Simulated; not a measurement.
# TiAl3: a line through an energy map, part 2 of 2

Aim: follow the energy of TiAl₃ (I4/mmm, No. 139; 4 atoms in the cell) along one coordinate, c/a of the conventional cell, with the other held at volume per atom = 15.09 Å³.

DFT PBE, scalar-relativistic, plane waves, PAW. The steps go on from the part before.

## (7) Point (15.09 Å³, 2.242)

File input.yaml:

```yaml
crystal:
  lattice:
    - [-1.8877564241, 1.8877564241, 4.2330500242]
    - [1.8877564241, -1.8877564241, 4.2330500242]
    - [1.8877564241, 1.8877564241, -4.2330500242]
  atoms:
    - { symbol: Ti, position: [0.0, 0.0, 0.0] }
    - { symbol: Al, position: [0.5, 0.5, 0.0] }
    - { symbol: Al, position: [0.75, 0.25, 0.5] }
    - { symbol: Al, position: [0.25, 0.75, 0.5] }
basis:
  ecutwfc: 520.0
kpoints:
  mp_grid: { grid: [16, 16, 16] }
hamiltonian:
  xc: pbe
  pseudopotentials: { kind: paw, paw: { folder: soft_1 } }
scf:
  occupations: { method: gaussian, width: 0.15 }
output:
  forces: true
  stress: true
  eigenvalues: true
```

Started as:

```sh
dft run input.yaml --threads 2 --pin off --max-ram 4096MiB --backend cpu --events-out ev --progress --plain --runs-dir out
```

What it wrote, shortened:

```text
[...]
SCF converged after 7 iterations
Free energy (F): -4113.711943 eV
[...]
E sigma→0 (E₀):  -4113.702628 eV
Entropy (-TS):   -0.018630 eV (-4.658 meV/atom)
Fermi energy:    10.098643 eV
[...]
--- Forces (eV/Å), atoms counted from 1 ---
  atom   1  Ti    -0.00000000     0.00000000     0.00000000
  atom   2  Al     0.00000000     0.00000000    -0.00000000
  atom   3  Al    -0.00000000    -0.00000000     0.00000000
  atom   4  Al     0.00000000     0.00000000     0.00000000
[...]
--- Stress (GPa, compression-positive) ---
        6.598603       0.000000       0.000000
        0.000000       6.598603       0.000000
        0.000000      -0.000000       6.201756
  P = ⅓ Tr σ = 6.4663 GPa (64.663 kbar)
--- Band table (eV; the first three rows and the last of 349) ---
  k-point 0: bands = ["-46.2182", "-22.5531", "-22.5531", "-22.4772", "-0.2169", "7.1865", "7.4047", "8.6103", "8.8291", "8.8291", "10.9635", "11.9203", "11.9203", "12.3261", "12.8089"]
[...]
```

Run time: 23 s. Hardware: 2 threads of Arm Neoverse N1, shared host; peak memory 0.63 GiB.

On the map this point reads 16 meV/atom.

## (8) Point (15.09 Å³, 2.303)

input.yaml, as its differences from that of step 7:

```diff
@@ -2,5 +2,5 @@
   lattice:
-    - [-1.8877564241, 1.8877564241, 4.2330500242]
-    - [1.8877564241, -1.8877564241, 4.2330500242]
-    - [1.8877564241, 1.8877564241, -4.2330500242]
+    - [-1.8710160216, 1.8710160216, 4.3091369993]
+    - [1.8710160216, -1.8710160216, 4.3091369993]
+    - [1.8710160216, 1.8710160216, -4.3091369993]
   atoms:
```

Started as:

```sh
dft run input.yaml --threads 2 --pin off --max-ram 4096MiB --backend cpu --events-out ev --progress --plain --runs-dir out
```

What it wrote, shortened:

```text
[...]
SCF converged after 7 iterations
Free energy (F): -4113.690699 eV
[...]
E sigma→0 (E₀):  -4113.682157 eV
Entropy (-TS):   -0.017084 eV (-4.271 meV/atom)
Fermi energy:    10.096035 eV
[...]
--- Forces (eV/Å), atoms counted from 1 ---
  atom   1  Ti     0.00000000     0.00000000     0.00000000
  atom   2  Al     0.00000000     0.00000000    -0.00000000
  atom   3  Al     0.00000000    -0.00000000     0.00000000
  atom   4  Al    -0.00000000    -0.00000000    -0.00000000
[...]
--- Stress (GPa, compression-positive) ---
        8.628071       0.000000       0.000000
        0.000000       8.628071       0.000000
        0.000000      -0.000000       2.642564
  P = ⅓ Tr σ = 6.6329 GPa (66.329 kbar)
--- Band table (eV; the first three rows and the last of 349) ---
  k-point 0: bands = ["-46.2137", "-22.5433", "-22.5433", "-22.4822", "-0.2217", "6.9721", "7.2087", "8.6499", "8.9239", "8.9239", "10.9999", "12.0610", "12.0610", "12.3382", "12.9499"]
[...]
```

It took 23 s on 2 threads of Arm Neoverse N1, shared host; peak memory 0.64 GiB.

That is 22 meV/atom from the zero.

## (9) Grid point (15.09 Å³, 2.365)

input.yaml, as its differences from that of step 8:

```diff
@@ -2,5 +2,5 @@
   lattice:
-    - [-1.8710160216, 1.8710160216, 4.3091369993]
-    - [1.8710160216, -1.8710160216, 4.3091369993]
-    - [1.8710160216, 1.8710160216, -4.3091369993]
+    - [-1.854417231, 1.854417231, 4.3866239599]
+    - [1.854417231, -1.854417231, 4.3866239599]
+    - [1.854417231, 1.854417231, -4.3866239599]
   atoms:
```

Started as:

```sh
dft run input.yaml --threads 2 --pin off --max-ram 4096MiB --backend cpu --events-out ev --progress --plain --runs-dir out
```

What it wrote, shortened:

```text
Warning: RAYON_NUM_THREADS=2 ignored (pool sized by the plan → 2); use --threads N
[...]
Pseudopotentials: kind: paw
Pseudopotential: Ti, paw, valence charge 12, recommended cutoff 420 eV (normal), <dir>
Pseudopotential: Al, paw, valence charge 3, recommended cutoff 420 eV (normal), <dir>
Functional definition: PBE
[...]
Crystal: 4 atoms, lattice volume = 60.340 Å³
Basis set: ecut = 520 eV, 1653 PW (Γ), exchange–correlation on 80×80×80 points (8 copies of the dense FFT grid, shifted against one another)
Bands: 15, of which v1, the nominal top of the filled ones, is band 11 counted from 1 (10 counted from 0)
Symmetry: 16 space group operations
Space group: I4/mmm (ITA 139), of the structure as read, at distance tolerance 3.9e-5 Å
k-points: 349 of 4096
[...]
SCF iter   1: F=—  HF=-4113.942390 eV  |F-HF|=—  |Δ(HF+E_count)|=         —  Δρ=2.98e-2  dr2=6.89e-1  ethr=3.10e-3  ⟨swp⟩=5.2  Hψ=27059  notcnv=0
[...]
SCF iter   7: F=-4113.631040 eV  HF=-4113.631040 eV  |F-HF|=2.73e-9  |Δ(HF+E_count)|=   3.35e-8  Δρ=2.51e-6  dr2=4.65e-9  ethr=4.76e-10  ⟨swp⟩=5.1  Hψ=22360  notcnv=0
[...]
SCF converged after 7 iterations
Free energy (F): -4113.631040 eV
[...]
E sigma→0 (E₀):  -4113.623085 eV
Entropy (-TS):   -0.015909 eV (-3.977 meV/atom)
Fermi energy:    10.098254 eV
[...]
--- Forces (eV/Å), atoms counted from 1 ---
  atom   1  Ti    -0.00000000     0.00000000     0.00000000
  atom   2  Al    -0.00000000     0.00000000    -0.00000000
  atom   3  Al    -0.00000000    -0.00000000     0.00000000
  atom   4  Al    -0.00000000     0.00000000     0.00000000
[...]
--- Stress (GPa, compression-positive) ---
       10.894676       0.000000       0.000000
        0.000000      10.894676       0.000000
        0.000000      -0.000000      -0.930229
  P = ⅓ Tr σ = 6.9530 GPa (69.530 kbar)
--- Band table (eV; the first three rows and the last of 349) ---
  k-point 0: bands = ["-46.2077", "-22.5311", "-22.5311", "-22.4886", "-0.2277", "6.7574", "7.0218", "8.6882", "9.0228", "9.0228", "11.0356", "12.2095", "12.2095", "12.3524", "13.0988"]
[...]
```

Wall time 23 s (2 threads of Arm Neoverse N1, shared host); peak memory 0.64 GiB.

Energy on the map's scale: 37 meV/atom.

## (10) The run at (15.09 Å³, 2.429)

input.yaml, as its differences from that of step 9:

```diff
@@ -2,5 +2,5 @@
   lattice:
-    - [-1.854417231, 1.854417231, 4.3866239599]
-    - [1.854417231, -1.854417231, 4.3866239599]
-    - [1.854417231, 1.854417231, -4.3866239599]
+    - [-1.8379885591, 1.8379885591, 4.4653932042]
+    - [1.8379885591, -1.8379885591, 4.4653932042]
+    - [1.8379885591, 1.8379885591, -4.4653932042]
   atoms:
```

Started as:

```sh
dft run input.yaml --threads 2 --pin off --max-ram 4096MiB --backend cpu --events-out ev --progress --plain --runs-dir out
```

What it wrote, shortened:

```text
Warning: RAYON_NUM_THREADS=2 ignored (pool sized by the plan → 2); use --threads N
[...]
Pseudopotentials: kind: paw
Pseudopotential: Ti, paw, valence charge 12, recommended cutoff 420 eV (normal), <dir>
Pseudopotential: Al, paw, valence charge 3, recommended cutoff 420 eV (normal), <dir>
Functional definition: PBE
[...]
Crystal: 4 atoms, lattice volume = 60.340 Å³
Basis set: ecut = 520 eV, 1653 PW (Γ), exchange–correlation on 80×80×80 points (8 copies of the dense FFT grid, shifted against one another)
Bands: 15, of which v1, the nominal top of the filled ones, is band 11 counted from 1 (10 counted from 0)
Symmetry: 16 space group operations
Space group: I4/mmm (ITA 139), of the structure as read, at distance tolerance 3.9e-5 Å
k-points: 349 of 4096
[...]
SCF iter   1: F=—  HF=-4113.853846 eV  |F-HF|=—  |Δ(HF+E_count)|=         —  Δρ=3.00e-2  dr2=7.40e-1  ethr=3.10e-3  ⟨swp⟩=5.2  Hψ=27004  notcnv=0
[...]
SCF iter   7: F=-4113.531749 eV  HF=-4113.531749 eV  |F-HF|=3.73e-9  |Δ(HF+E_count)|=   3.90e-8  Δρ=2.70e-6  dr2=5.74e-9  ethr=4.76e-10  ⟨swp⟩=5.2  Hψ=22453  notcnv=0
[...]
SCF converged after 7 iterations
Free energy (F): -4113.531749 eV
[...]
E sigma→0 (E₀):  -4113.524322 eV
Entropy (-TS):   -0.014853 eV (-3.713 meV/atom)
Fermi energy:    10.105218 eV
[...]
--- Forces (eV/Å), atoms counted from 1 ---
  atom   1  Ti    -0.00000000     0.00000000     0.00000000
  atom   2  Al    -0.00000000     0.00000000     0.00000000
  atom   3  Al    -0.00000000    -0.00000000     0.00000000
  atom   4  Al     0.00000000    -0.00000000     0.00000000
[...]
--- Stress (GPa, compression-positive) ---
       13.382631       0.000000      -0.000000
        0.000000      13.382631       0.000000
       -0.000000       0.000000      -4.443556
  P = ⅓ Tr σ = 7.4406 GPa (74.406 kbar)
--- Band table (eV; the first three rows and the last of 349) ---
  k-point 0: bands = ["-46.2004", "-22.5167", "-22.5167", "-22.4961", "-0.2350", "6.5432", "6.8445", "8.7245", "9.1253", "9.1253", "11.0704", "12.3654", "12.3654", "12.3682", "13.2553"]
[...]
```

Wall time 26 s (2 threads of Arm Neoverse N1, shared host); peak memory 0.64 GiB.

Energy on the map's scale: 61 meV/atom.

## (11) Variant: ecutwfc 300 eV

input.yaml, as its differences from that of step 10:

```diff
@@ -11,3 +11,3 @@
 basis:
-  ecutwfc: 520.0
+  ecutwfc: "300 eV"
 kpoints:
@@ -21,3 +21,3 @@
   forces: true
+  eigenvalues: true
   stress: true
-  eigenvalues: true
```

Started as:

```sh
dft run input.yaml --threads 2 --pin off --max-ram 4096MiB --backend cpu --events-out ev --progress --plain --runs-dir out
```

What it wrote, shortened:

```text
Warning: basis.ecutwfc = 300 eV is below the records' recommended 420 eV, and the density's cutoff is lower with it unless basis.ecutrho_ratio is high enough to keep the records' density cutoff: compare with a run at a higher cutoff
Warning: RAYON_NUM_THREADS=2 ignored (pool sized by the plan → 2); use --threads N
[...]
Pseudopotentials: kind: paw
Pseudopotential: Ti, paw, valence charge 12, recommended cutoff 420 eV (normal), <dir>
Pseudopotential: Al, paw, valence charge 3, recommended cutoff 420 eV (normal), <dir>
Functional definition: PBE
[...]
Crystal: 4 atoms, lattice volume = 60.340 Å³
Basis set: ecut = 300 eV, 761 PW (Γ), exchange–correlation on 60×60×60 points (8 copies of the dense FFT grid, shifted against one another)
Bands: 15, of which v1, the nominal top of the filled ones, is band 11 counted from 1 (10 counted from 0)
Symmetry: 16 space group operations
Space group: I4/mmm (ITA 139), of the structure as read, at distance tolerance 3.9e-5 Å
k-points: 349 of 4096
[...]
the search or the solves at the SCF's close seem to have found levels that the self-consistency loop had missed (the run counts 5). By its estimate they hold under 1e-12 electrons; where the run keeps them, the occupations were computed again with them
[...]
SCF converged after 7 iterations
Free energy (F): -4113.428674 eV
[...]
E sigma→0 (E₀):  -4113.421261 eV
Entropy (-TS):   -0.014826 eV (-3.706 meV/atom)
Fermi energy:    10.111371 eV
[...]
--- Forces (eV/Å), atoms counted from 1 ---
  atom   1  Ti    -0.00000000     0.00000000    -0.00000000
  atom   2  Al    -0.00000000     0.00000000    -0.00000000
  atom   3  Al     0.00000000     0.00000000     0.00000000
  atom   4  Al    -0.00000000    -0.00000000     0.00000000
[...]
--- Stress (GPa, compression-positive) ---
       13.451395       0.000000      -0.000000
        0.000000      13.451395      -0.000000
        0.000000       0.000000      -4.615165
  P = ⅓ Tr σ = 7.4292 GPa (74.292 kbar)
--- Band table (eV; the first three rows and the last of 349) ---
  k-point 0: bands = ["-46.2342", "-22.5458", "-22.5458", "-22.5249", "-0.2364", "6.5412", "6.8466", "8.7242", "9.1289", "9.1289", "11.0654", "12.3681", "12.3720", "12.3720", "13.2527"]
[...]
```

It took 14 s on 2 threads of Arm Neoverse N1, shared host; peak memory 0.44 GiB.

```csv
run,ending,energy change,pressure (GPa),gap (eV),force (eV/Å),cycles,time
step 10,converged,0,7.4,0.00,0.00,7,26 s
variant,converged,+25.8 meV/atom,7.4,0.00,0.00,7,14 s
```

Changing the cutoff moves the energy by +25.8 meV/atom. The lower cutoff gives the higher energy: the smaller basis describes the state less well. The log warns that the cutoff is under what these potentials recommend, so the shift is basis error. Cost: 14 s against 26 s. These settings are too coarse to quote as the system's properties.

## (12) What came out

The summary covers parts 1 to 2.

| c/a of the conventional cell | step | energy (meV/atom) | slope (meV/atom per unit) | pressure (GPa) |
| --- | --- | --- | --- | --- |
| 2.070 | 3 | 52 | −426 | 6.69 |
| 2.126 | 4 | 32 | −286 | 6.52 |
| 2.183 | 6 | 20 | −139 | 6.43 |
| 2.242 | 7 | 16 | 11 | 6.47 |
| 2.303 | 8 | 22 | 163 | 6.63 |
| 2.365 | 9 | 37 | 314 | 6.95 |
| 2.429 | 10 | 61 | 461 | 7.44 |

Energies count from the relaxed crystal. Slopes come from the forces (and the stress, where the cell changes), not from differences of energies.

```csv
run,outcome
"step 5, run with chi_scale 0.1, lower_state_search standard (against step 4)",0.0 meV/atom
"step 11, run with ecutwfc 300 eV (against step 10)",+25.8 meV/atom
```

What this shows: The lowest point computed on the line is at 2.242, 16 meV/atom from the zero. A fit to energies and slopes at the lowest point and its two neighbours puts the minimum at 2.2381, with a curvature of about 2500 meV/atom per (unit)². The highest point computed, at 2.429, lies 45 meV/atom above the lowest. This is one cut through a surface in two coordinates; the map's lowest point lies off it.
